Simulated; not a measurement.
# C4H12Ti: single points with varied inputs, part 2 of 2

Gaussian basis; the settings change from run to run. The steps go on from the part before.

### 7 B97M-V/6-31G

Set apart from the defaults: the search for lower states set to off.

in.yaml

```yaml
crystal:
  periodic: [false, false, false]
  atoms:
    - {symbol: C, position_ang: [-0.632290, 0.892708, -1.748727]}
    - {symbol: Ti, position_ang: [-0.001538, 0.000684, 0.002515]}
    - {symbol: C, position_ang: [1.994623, 0.425312, 0.311712]}
    - {symbol: C, position_ang: [-0.254590, -2.043081, -0.137631]}
    - {symbol: C, position_ang: [-1.112409, 0.725160, 1.584126]}
    - {symbol: H, position_ang: [-0.947101, 1.924649, -1.556858]}
    - {symbol: H, position_ang: [0.181293, 0.904731, -2.482727]}
    - {symbol: H, position_ang: [-1.478824, 0.340580, -2.172211]}
    - {symbol: H, position_ang: [2.230663, 0.381078, 1.381033]}
    - {symbol: H, position_ang: [2.230638, 1.429485, -0.058559]}
    - {symbol: H, position_ang: [2.623279, -0.300372, -0.216773]}
    - {symbol: H, position_ang: [0.452462, -2.558953, 0.521852]}
    - {symbol: H, position_ang: [-0.082110, -2.377186, -1.166992]}
    - {symbol: H, position_ang: [-1.273647, -2.320129, 0.155125]}
    - {symbol: H, position_ang: [-2.136201, 0.944321, 1.259935]}
    - {symbol: H, position_ang: [-1.150650, -0.015306, 2.391296]}
    - {symbol: H, position_ang: [-0.662698, 1.645817, 1.973284]}
basis:
  gaussian: {orbitals: 6-31G}
hamiltonian: {xc: {name: B97M-V}}
scf: {lower_state_search: off}
output: {forces: true}
```

On the command line:

```sh
dft run in.yaml --threads 2 --pin off --events-out ev --progress --plain --max-ram 32768MiB --backend cpu
```

The log of the run (excerpt; [...] marks lines left out):

```text
Functional definition: B97M-V
  name "B97M-V"
  cite "Mardirossian & Head-Gordon, J. Chem. Phys. 142, 074111 (2015) doi:10.1063/1.4907719"
  cite "Becke, J. Chem. Phys. 107, 8554 (1997) doi:10.1063/1.475007"
  cite "Vydrov & Van Voorhis, J. Chem. Phys. 133, 244103 (2010) doi:10.1063/1.3521275"
  # Of w^i u^j: cxij and so on, Table III.
[...]
  gx(w, u) = cx00 + cx01*u + cx02*u^2 + (cx10 + cx11*u)*w
  gss(w, u) = css00 + css02*u^2 + css10*w + (css32*w^3 + css42*w^4)*u^2
  gos(w, u) = cos00 + cos01*u + cos03*u^3 + cos10*w + cos32*w^3*u^2
[...]
      + integral(e_c_pw_mod_opposite_spin*gos(b97_w_opposite, b97_u_opposite)) + vv10(b, c)
[...]
1296 factors; integrals over basis functions are off by at most 1.8e-4 eV
[...]
mean field -27450.36684295 eV, -1008.7823749514 hartree, gradient 8.6e-6 eV, S^2 0.000000; 0 other end points of the search recorded, 0 dependent functions left out
[...]
Atom 9 at     2.230638     1.429485    -0.058559 Å, force     0.022183     0.046293    -0.018636 eV/Å
Atom 10 at     2.623279    -0.300372    -0.216773 Å, force     0.038381    -0.033214    -0.019543 eV/Å
Atom 11 at     0.452462    -2.558953     0.521852 Å, force     0.035372    -0.034863     0.028231 eV/Å
Atom 12 at    -0.082110    -2.377186    -1.166992 Å, force     0.003281    -0.025073    -0.050833 eV/Å
Atom 13 at    -1.273647    -2.320129     0.155125 Å, force    -0.049571    -0.024223     0.017135 eV/Å
Atom 14 at    -2.136201     0.944321     1.259935 Å, force    -0.049144     0.016917    -0.006347 eV/Å
Atom 15 at    -1.150650    -0.015306     2.391296 Å, force    -0.010849    -0.029690     0.042094 eV/Å
Atom 16 at    -0.662698     1.645817     1.973284 Å, force     0.015541     0.041594     0.027857 eV/Å
Dipole moment:    -0.000147     0.000257     0.000051 e Å
Checks for a lower state left out: stability, starts, cluster_reference, orbital_swaps, neighbouring_geometries, increment
```

Wall time 8.5 s (2 threads of AMD EPYC 7R13, shared host).

Largest force 0.059 eV/Å, dipole 0.00 D.

### 8 B2PLYP/x2c-TZVPPall

Set apart from the defaults: atoms shaken by 0.15 Å, high accuracy.

in.yaml

```yaml
crystal:
  periodic: [false, false, false]
  atoms:
    - {symbol: C, position_ang: [-0.920805, 0.875329, -1.436958]}
    - {symbol: Ti, position_ang: [0.059460, 0.119379, -0.066492]}
    - {symbol: C, position_ang: [2.108891, 0.120653, 0.187776]}
    - {symbol: C, position_ang: [-0.360249, -2.163754, 0.154188]}
    - {symbol: C, position_ang: [-1.313536, 0.632514, 1.757861]}
    - {symbol: H, position_ang: [-0.788387, 2.123561, -1.531438]}
    - {symbol: H, position_ang: [0.396055, 0.870165, -2.610063]}
    - {symbol: H, position_ang: [-1.292938, 0.423016, -2.168201]}
    - {symbol: H, position_ang: [2.382353, 0.493431, 1.309249]}
    - {symbol: H, position_ang: [2.438530, 1.405973, 0.060384]}
    - {symbol: H, position_ang: [2.569645, -0.266233, -0.279308]}
    - {symbol: H, position_ang: [0.460029, -2.508082, 0.165578]}
    - {symbol: H, position_ang: [-0.041243, -2.434581, -1.032485]}
    - {symbol: H, position_ang: [-1.195240, -2.271188, -0.157771]}
    - {symbol: H, position_ang: [-2.356023, 0.799941, 1.108087]}
    - {symbol: H, position_ang: [-1.295925, -0.266383, 2.360320]}
    - {symbol: H, position_ang: [-0.606567, 1.634899, 1.728931]}
basis:
  gaussian: {orbitals: x2c-TZVPPall}
hamiltonian: {xc: {name: B2PLYP}}
accuracy: high
```

On the command line:

```sh
dft run in.yaml --threads 2 --pin off --events-out ev --progress --plain --max-ram 32768MiB --backend cuda --devices 0, --max-vram 18GiB
```

The log of the run (excerpt; [...] marks lines left out):

```text
Functional definition: B2PLYP
  name "B2PLYP"
  cite "Grimme, J. Chem. Phys. 124, 034108 (2006) doi:10.1063/1.2148954"
  cite "Becke, Phys. Rev. A 38, 3098 (1988) doi:10.1103/PhysRevA.38.3098"
  cite "Lee, Yang & Parr, Phys. Rev. B 37, 785 (1988) doi:10.1103/PhysRevB.37.785"
[...]
6503 factors; integrals over basis functions are off by at most 3.5e-8 eV
[...]
mean field -27545.35225734 eV, -1012.2730245469 hartree, gradient 5.4e-8 eV, S^2 0.000000; 2 other end points of the search recorded, 0 dependent functions left out
9 core orbitals not correlated: weight in the atoms' cores, before any rotation towards them, 1.000 or more for the frozen orbitals, at most 0.000 for the correlated occupied ones
reference -27545.35229331 eV, -1012.2730258686 hartree; 20, 20 occupied and 327, 327 virtual orbitals, 6503 factors
second order -41.68283081 eV of doubles, -0.00000000 eV of singles
Total energy: -27556.60665762 eV, -1012.6866161288 hartree
Relativity: scalar
```

Run time: 26 s. Hardware: 1 × H100 (card shared with other runs) with 2 threads of AMD EPYC 7R13, shared host; peak host memory 4 GiB.

### 9 revPBE0/x2c-TZVPPall

Set apart from the defaults: D4 dispersion.

in.yaml

```yaml
crystal:
  periodic: [false, false, false]
  atoms:
    - {symbol: C, position_ang: [-0.632290, 0.892708, -1.748727]}
    - {symbol: Ti, position_ang: [-0.001538, 0.000684, 0.002515]}
    - {symbol: C, position_ang: [1.994623, 0.425312, 0.311712]}
    - {symbol: C, position_ang: [-0.254590, -2.043081, -0.137631]}
    - {symbol: C, position_ang: [-1.112409, 0.725160, 1.584126]}
    - {symbol: H, position_ang: [-0.947101, 1.924649, -1.556858]}
    - {symbol: H, position_ang: [0.181293, 0.904731, -2.482727]}
    - {symbol: H, position_ang: [-1.478824, 0.340580, -2.172211]}
    - {symbol: H, position_ang: [2.230663, 0.381078, 1.381033]}
    - {symbol: H, position_ang: [2.230638, 1.429485, -0.058559]}
    - {symbol: H, position_ang: [2.623279, -0.300372, -0.216773]}
    - {symbol: H, position_ang: [0.452462, -2.558953, 0.521852]}
    - {symbol: H, position_ang: [-0.082110, -2.377186, -1.166992]}
    - {symbol: H, position_ang: [-1.273647, -2.320129, 0.155125]}
    - {symbol: H, position_ang: [-2.136201, 0.944321, 1.259935]}
    - {symbol: H, position_ang: [-1.150650, -0.015306, 2.391296]}
    - {symbol: H, position_ang: [-0.662698, 1.645817, 1.973284]}
basis:
  gaussian: {orbitals: x2c-TZVPPall}
hamiltonian: {xc: {name: revPBE0}, dispersion: d4}
```

Same command.

The log of the run (excerpt; [...] marks lines left out):

```text
Functional definition: revPBE0
  name "revPBE0"
  cite "Zhang & Yang, Phys. Rev. Lett. 80, 890 (1998) doi:10.1103/PhysRevLett.80.890"
  cite "Adamo & Barone, J. Chem. Phys. 110, 6158 (1999) doi:10.1063/1.478522"
  cite "Perdew, Burke & Ernzerhof, Phys. Rev. Lett. 77, 3865 (1996) doi:10.1103/PhysRevLett.77.3865"
[...]
1941 factors; their error is unknown
[...]
mean field -27575.94363871 eV, -1013.3972370765 hartree, gradient 6.7e-5 eV, S^2 0.000000; 0 other end points of the search recorded, 0 dependent functions left out
reference -27575.94368978 eV, -1013.3972389535 hartree; 29, 29 occupied and 327, 327 virtual orbitals, 1941 factors
Total energy: -27576.68963119 eV, -1013.4246517948 hartree
Relativity: scalar
```

Wall time 16 s (1 × H100 (card shared with other runs) with 2 threads of AMD EPYC 7R13, shared host); peak host memory 0.88 GiB.

### 10 B3LYP5/def2-TZVP

This run has charge +1, multiplicity 2.

Edit in.yaml of step 9 so:

```diff
@@ -21,3 +21,5 @@
 basis:
-  gaussian: {orbitals: x2c-TZVPPall}
-hamiltonian: {xc: {name: revPBE0}, dispersion: d4}
+  gaussian: {orbitals: def2-TZVP}
+total_charge: 1
+magnetization: {spin_polarized: true, initial_magnetization: 1}
+hamiltonian: {xc: {name: B3LYP5}}
```

On the command line:

```sh
dft run in.yaml --threads 2 --pin off --events-out ev --progress --plain --max-ram 32768MiB --backend cpu
```

The log of the run (excerpt; [...] marks lines left out):

```text
Functional definition: B3LYP5
  name "B3LYP5"
  cite "Stephens, Devlin, Chabalowski & Frisch, J. Phys. Chem. 98, 11623 (1994) doi:10.1021/j100096a001"
  cite "Becke, Phys. Rev. A 38, 3098 (1988) doi:10.1103/PhysRevA.38.3098"
  cite "Lee, Yang & Parr, Phys. Rev. B 37, 785 (1988) doi:10.1103/PhysRevB.37.785"
  cite "Vosko, Wilk & Nusair, Can. J. Phys. 58, 1200 (1980) doi:10.1139/p80-159"
[...]
1711 factors; their error is unknown
[...]
mean field -27446.06899764 eV, -1008.6244320494 hartree, gradient 1.2e-5 eV, S^2 0.763925; 8 other end points of the search recorded, 0 dependent functions left out
reference -27446.06930310 eV, -1008.6244432751 hartree; 29, 28 occupied and 212, 213 virtual orbitals, 1711 factors
Total energy: -27446.06930310 eV, -1008.6244432751 hartree
```

Wall time 94 s (2 threads of AMD EPYC 7R13, shared host); peak memory 1.1 GiB.

⟨S²⟩ 0.764.

### 11 All runs side by side

| level | charge | multiplicity | geometry | functions | energy (eV) | time |
| --- | --- | --- | --- | --- | --- | --- |
| BLYP/x2c-TZVPPall | 1 | 2 | relaxed | 356 | -27571.256 | 32 s |
| B2PLYP/6-31G* | -1 | 2 | relaxed | 120 | -27444.235 | 88 s |
| PBE-QIDH/def2-TZVPP | 0 | 1 | relaxed, point charge | 356 | -27445.363 | 38 s |
| LC-wPBE/def2-TZVPP | 0 | 1 | relaxed | 356 | -27452.338 | 21 s |
| wB97/cc-pVTZ-DK | 0 | 1 | relaxed, point charge | 356 | -27580.361 | 18 s |
| B97M-V/6-31G | 0 | 1 | relaxed | 89 | -27450.367 | 8.5 s |
| B2PLYP/x2c-TZVPPall | 0 | 1 | shaken | 356 | -27556.607 | 26 s |
| revPBE0/x2c-TZVPPall | 0 | 1 | relaxed | 356 | -27576.690 | 16 s |
| B3LYP5/def2-TZVP | 1 | 2 | relaxed | 241 | -27446.069 | 94 s |

### 12 Results

What follows sums up all 2 parts.

| quantity | value |
| --- | --- |
| runs | 9 |
| quickest | B97M-V/6-31G, 8.5 s |
| slowest | B3LYP5/def2-TZVP, 94 s |
| spread of total energies, same state and geometry | 126.3 eV |
| dipole, same state and geometry | 0.00 to 0.00 D |

In words: Run time spans a factor of 11, from B97M-V/6-31G to B3LYP5/def2-TZVP. The jobs differ in tasks and options as well as level. The totals spread over 126 eV; they can't be compared across methods or bases. Some of these runs are scalar-relativistic and others not, which shifts the totals of all-electron atoms past neon by eV; core potentials, where a basis has them, take the core out of the total altogether. At the PBE0-D4/def2-TZVP geometry and in the same state, runs without warnings or point charges leave forces up to 0.10 eV/Å (LC-wPBE/def2-TZVPP).
